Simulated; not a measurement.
# Mg: stress in a strained cell

Aim: deform Mg (equal xy, yz and zx engineering shear strains of +1 %) and compute stress, forces and field gradients with LAPW, PAW and all-electron datasets made for the crystal.

Program: an electronic-structure code. Level of theory: DFT PBE, scalar-relativistic. These are calculated values, not measurements.

## 1. The starting structure

The structure is cubic, space group Im-3m (No. 229). The conventional cell has a = 2.953 Å, b = 2.953 Å, c = 2.953 Å, α = 90.00°, β = 90.00°, γ = 90.00°. Around Mg (site symmetry m-3m) lie 8 Mg at 2.56 Å.

As a file:

```
Mg
1.0
    -1.47650    1.47650    1.47650
     1.47650   -1.47650    1.47650
     1.47650    1.47650   -1.47650
Mg
1
Direct
  0.00000 0.00000 0.00000
```

## 2. After the deformation

Space group Im-3m before, R-3m after.

## 3. LAPW, all electrons

input.yaml

```yaml
crystal:
  lattice:
    - [-1.461735, 1.4765, 1.4765]
    - [1.4765, -1.461735, 1.4765]
    - [1.4765, 1.4765, -1.461735]
  atoms:
    - { symbol: Mg, position: [0.0, 0.0, 0.0] }
kpoints:
  mp_grid: { grid: [16, 16, 16] }
  band_path:
    path:
      - [0.0, 0.0, 0.0]
      - [0.0, 0.0, 0.5]
      - [-0.5, 0.5, 0.5]
      - [-0.7474684983, 0.2525315017, 0.2525315017]
      - [0.2525315017, 0.2525315017, 0.2525315017]
      - [0.0, 0.0, 0.0]
      - [-0.5, 0.0, 0.5]
    npoints: 5
scf:
  occupations: { method: fermi_dirac, width: 0.05 }
hamiltonian:
  xc: pbe
  pseudopotentials: { kind: all_electron, lapw: { basis_error: 0.00025 } }
output:
  forces: true
  stress: true
  eigenvalues: true
```

Run with:

```bash
dft run input.yaml --threads 1 --pin off --max-ram 3072MiB --backend cpu --events-out ev --progress --plain --runs-dir out
```

What it wrote, shortened:

```text
LAPW: plane waves up to 7.935 Å⁻¹, error target 2.5e-4 eV per atom; small_component_spin mean_spin; Mg in spheres of 1.274 Å, 10 of its electrons in bands, Dirac shells []
[...]
Pseudopotentials: kind: all_electron
Pseudopotential: Mg, LAPW, valence charge 10, Koelling and Harmon's equation, gaussian nucleus
Functional definition: PBE
[...]
Crystal: 1 atoms, lattice volume = 12.874 Å³
Basis set: ecut = 239.92166292119109 eV, 99 PW (Γ), exchange–correlation at level 2
Bands: 9, of which v1, the nominal top of the filled ones, is band 5 counted from 1 (4 counted from 0)
Symmetry: 12 space group operations
Space group: R-3m (ITA 166), of the structure as read, at distance tolerance 2.3e-5 Å
k-points: 417 of 4096
[...]
SCF iter   1: F=—  HF=-5450.152900 eV  |F-HF|=—  |Δ(HF+E_count)|=         —  Δρ=1.51e-2  dr2=1.84e-2  ethr=1.84e-4  ⟨swp⟩=3.3  Hψ=29984  notcnv=0
[...]
SCF iter   5: F=-5450.138360 eV  HF=-5450.138360 eV  |F-HF|=4.69e-9  |Δ(HF+E_count)|=   2.58e-7  Δρ=3.07e-6  dr2=6.48e-10  ethr=5.00e-10  ⟨swp⟩=2.4  Hψ=9597  notcnv=0
[...]
NSCF: frozen V_eff on 31 k-points
SCF converged after 5 iterations
Free energy (F): -5450.138360 eV
[...]
E sigma→0 (E₀):  -5450.137178 eV
Entropy (-TS):   -0.002364 eV (-2.364 meV/atom)
Fermi energy:    11.449138 eV
[...]
--- Forces (eV/Å), atoms counted from 1 ---
  atom   1  Mg    -0.00000000     0.00000000     0.00000000
[...]
--- Stress (GPa, compression-positive) ---
       62.561304      -1.169313      -1.169313
       -1.169313      62.561304      -1.169313
       -1.169313      -1.169313      62.561304
  P = ⅓ Tr σ = 62.5613 GPa (625.613 kbar)
--- Band table (eV; the first three rows and the last of 417) ---
  k-point 0: bands = ["-64.1596", "-30.7731", "-30.7707", "-30.7707", "1.6232", "28.8094", "28.8094", "29.0475", "31.6826"]
[...]
```

It took 12 s on 1 thread of Arm Neoverse V2, shared host; peak memory 0.37 GiB.

This run gives: pressure 62.56 GPa; no gap.

## 4. PAW with frozen cores

input.yaml

```yaml
crystal:
  lattice:
    - [-1.461735, 1.4765, 1.4765]
    - [1.4765, -1.461735, 1.4765]
    - [1.4765, 1.4765, -1.461735]
  atoms:
    - { symbol: Mg, position: [0.0, 0.0, 0.0] }
kpoints:
  mp_grid: { grid: [16, 16, 16] }
scf:
  occupations: { method: fermi_dirac, width: 0.05 }
hamiltonian:
  xc: pbe
  pseudopotentials: { kind: paw }
output:
  forces: true
  stress: true
  eigenvalues: true
  efg: { contact_densities: true }
  write_density: true
  write_potential: true
  elf: true
  volumetric_format: npy
```

Run with:

```bash
dft run input.yaml --threads 1 --pin off --max-ram 3072MiB --backend cpu --events-out ev --progress --plain --runs-dir out
```

What it wrote, shortened:

```text
[...]
Pseudopotentials: kind: paw
Pseudopotential: Mg, paw, valence charge 10, recommended cutoff 420 eV (normal)
[... 1 set-up line as earlier in the session ...]
[...]
Crystal: 1 atoms, lattice volume = 12.874 Å³
Basis set: ecut = 420 eV, 249 PW (Γ), exchange–correlation on 36×36×36 points (8 copies of the dense FFT grid, shifted against one another)
Bands: 9, of which v1, the nominal top of the filled ones, is band 5 counted from 1 (4 counted from 0)
[... 2 set-up lines as earlier in the session ...]
k-points: 417 of 4096
[...]
SCF iter   1: F=—  HF=-1922.550548 eV  |F-HF|=—  |Δ(HF+E_count)|=         —  Δρ=1.16e-3  dr2=1.44e-4  ethr=1.77e-3  ⟨swp⟩=5.2  Hψ=25969  notcnv=0
[...]
SCF iter   6: F=-1922.550541 eV  HF=-1922.550541 eV  |F-HF|=7.29e-10  |Δ(HF+E_count)|=   4.04e-9  Δρ=2.74e-6  dr2=2.95e-10  ethr=2.91e-11  ⟨swp⟩=5.0  Hψ=17554  notcnv=0
[...]
SCF converged after 6 iterations
Free energy (F): -1922.550541 eV
[...]
E sigma→0 (E₀):  -1922.549357 eV
Entropy (-TS):   -0.002369 eV (-2.369 meV/atom)
Fermi energy:    11.920193 eV
[...]
--- Forces (eV/Å), atoms counted from 1 ---
  atom   1  Mg    -0.00000000    -0.00000000     0.00000000
[...]
--- Stress (GPa, compression-positive) ---
       62.627755      -1.169069      -1.169069
       -1.169069      62.627755      -1.169069
       -1.169069      -1.169069      62.627755
  P = ⅓ Tr σ = 62.6278 GPa (626.278 kbar)
--- PAW observables at the nuclei: V_zz in 10²¹ V/m², potentials from the cell's mean, atoms counted from 1 ---
  atom   1  Mg V_zz =    -0.021096   η = 0.0000   by run symmetry: allowed
            electrostatic potential = -1105.823704 V   contact ρ = 7802.665561 e/Å³
--- Band table (eV; the first three rows and the last of 417) ---
  k-point 0: bands = ["-63.6586", "-30.2640", "-30.2619", "-30.2619", "2.0935", "29.2803", "29.2803", "29.5188", "32.1542"]
[...]
```

Wall time 3.7 s (1 thread of Arm Neoverse V2, shared host); peak memory 0.32 GiB.

This run gives: pressure 62.63 GPa; no gap; Vzz Mg -0.02 (η = 0.00) (10²¹ V/m²).

The fields are shown in the conventional cell of this run's space group, carried over from its grid by interpolation.

Density in a lattice plane of the grid's cell (edges 4.16 and 2.58 Å, at 0.000 of the third edge), which holds Mg.

Ten even steps from ' ' (0.18 e/Å³) to '@' (31.41 e/Å³):
```
##++::                                      ::++
::::                                          ::
                                                
                                                
                                                
                                                
                                                
                                                
                                                
::::                                          ::
##++::                                      ::++
@@##==..                                  ..==##
```
Columns run along the first of these edges and rows up along the second, over one cell in 24 and 12 even steps from the bottom left corner. Atoms in the plane (fractional): Mg at (0.00, 0.00).

ELF in the same plane.

Values, 8 rows by 12 columns:
```
0.35 0.41 0.14 0.26 0.61 0.61 0.58 0.61 0.61 0.26 0.14 0.41
0.27 0.17 0.12 0.45 0.61 0.53 0.46 0.53 0.61 0.45 0.12 0.17
0.12 0.17 0.41 0.62 0.61 0.48 0.39 0.48 0.61 0.62 0.41 0.17
0.40 0.48 0.61 0.66 0.62 0.47 0.37 0.47 0.62 0.66 0.61 0.48
0.12 0.17 0.41 0.62 0.61 0.48 0.39 0.48 0.61 0.62 0.41 0.17
0.27 0.17 0.12 0.45 0.61 0.53 0.46 0.53 0.61 0.45 0.12 0.17
0.35 0.41 0.14 0.26 0.61 0.61 0.58 0.61 0.61 0.26 0.14 0.41
0.19 0.37 0.21 0.20 0.60 0.65 0.63 0.65 0.60 0.20 0.21 0.37
```
Columns run along the first of these edges and rows up along the second, over one cell in 12 and 8 even steps from the bottom left corner. Atoms in the plane (fractional): Mg at (0.00, 0.00).

Both are smooth fields of the valence electrons: close to the nuclei they are not physical.

The highest ELF values outside the cores: 0.66 between the atoms, 1.6 Å from Mg.

## 5. All-electron PAW on datasets made for the crystal

Edit input.yaml of step 4 so:

```diff
@@ -13,3 +13,3 @@
   xc: pbe
-  pseudopotentials: { kind: paw }
+  pseudopotentials: { kind: all_electron, datasets: crystal }
 output:
@@ -19,5 +19 @@
   efg: { contact_densities: true }
-  write_density: true
-  write_potential: true
-  elf: true
-  volumetric_format: npy
```

Run with:

```bash
dft run input.yaml --threads 1 --pin off --max-ram 3072MiB --backend cpu --events-out ev --progress --plain --runs-dir out
```

What it wrote, shortened:

```text
[...]
[... 1 set-up line as earlier in the session ...]
Pseudopotential: Mg, paw, valence charge 10, recommended cutoff 160 eV (normal), Koelling and Harmon's equation, gaussian nucleus
[... 1 set-up line as earlier in the session ...]
[...]
Crystal: 1 atoms, lattice volume = 12.874 Å³
Basis set: ecut = 160 eV, 55 PW (Γ), exchange–correlation on 24×24×24 points (8 copies of the dense FFT grid, shifted against one another)
Bands: 5, of which v1, the nominal top of the filled ones, is band 1 counted from 1 (0 counted from 0)
[... 2 set-up lines as earlier in the session ...]
k-points: 417 of 4096
[...]
SCF iter   1: F=—  HF=-5450.146436 eV  |F-HF|=—  |Δ(HF+E_count)|=         —  Δρ=2.08e-2  dr2=5.47e-2  ethr=2.66e-3  ⟨swp⟩=3.1  Hψ=13145  notcnv=0
[...]
Fermi energy:    11.449159 eV
[...]
  The terms above E_closure are by the made datasets' own strengths, without shells solved beside the bands.
--- Forces (eV/Å), atoms counted from 1 ---
  atom   1  Mg    -0.00000000     0.00000000     0.00000000
[...]
--- Stress (GPa, compression-positive) ---
       62.562189      -1.169275      -1.169275
       -1.169275      62.562189      -1.169275
       -1.169275      -1.169275      62.562189
  P = ⅓ Tr σ = 62.5622 GPa (625.622 kbar)
  It holds what live shells' own plane waves past their cutoff add
--- PAW observables at the nuclei: V_zz in 10²¹ V/m², potentials from the cell's mean, atoms counted from 1 ---
  atom   1  Mg V_zz =    -0.014876   η = 0.0000   by run symmetry: allowed
            electrostatic potential = -1105.637430 V   contact ρ = 7806.961359 e/Å³
--- Band table (eV; the first three rows and the last of 417) ---
  k-point 0: bands = ["1.6232", "28.8098", "28.8098"]
[...]
```

Wall time 4 s (1 thread of Arm Neoverse V2, shared host); peak memory 0.29 GiB.

This run gives: pressure 62.56 GPa; no gap.

## 6. Side by side

Stress (GPa, compression positive):

| method | xx | yy | zz | yz | xz | xy |
| --- | --- | --- | --- | --- | --- | --- |
| LAPW | 62.56 | 62.56 | 62.56 | -1.17 | -1.17 | -1.17 |
| PAW | 62.63 | 62.63 | 62.63 | -1.17 | -1.17 | -1.17 |
| crystal datasets | 62.56 | 62.56 | 62.56 | -1.17 | -1.17 | -1.17 |

| method | pressure (GPa) | Vzz Mg (10²¹ V/m²) | SCF cycles, all passes |
| --- | --- | --- | --- |
| LAPW | 62.56 | – | 5 |
| PAW | 62.63 | -0.02 | 6 |
| crystal datasets | 62.56 | -0.01 | 5 |

## 7. Summary of results

```
                                 quantity                                              value
                                 pressure  LAPW 62.56, PAW 62.63, crystal datasets 62.56 GPa
largest shear or deviatoric stress (LAPW)                                           1.17 GPa
```

In words: The largest part of the stress beyond the pressure is 1.17 GPa in size. No run of the undeformed cell stands beside it, so the pressure holds what the given cell had before the change. PAW: stress within 0.07 GPa of LAPW. Crystal datasets: stress within 0.01 GPa of LAPW.
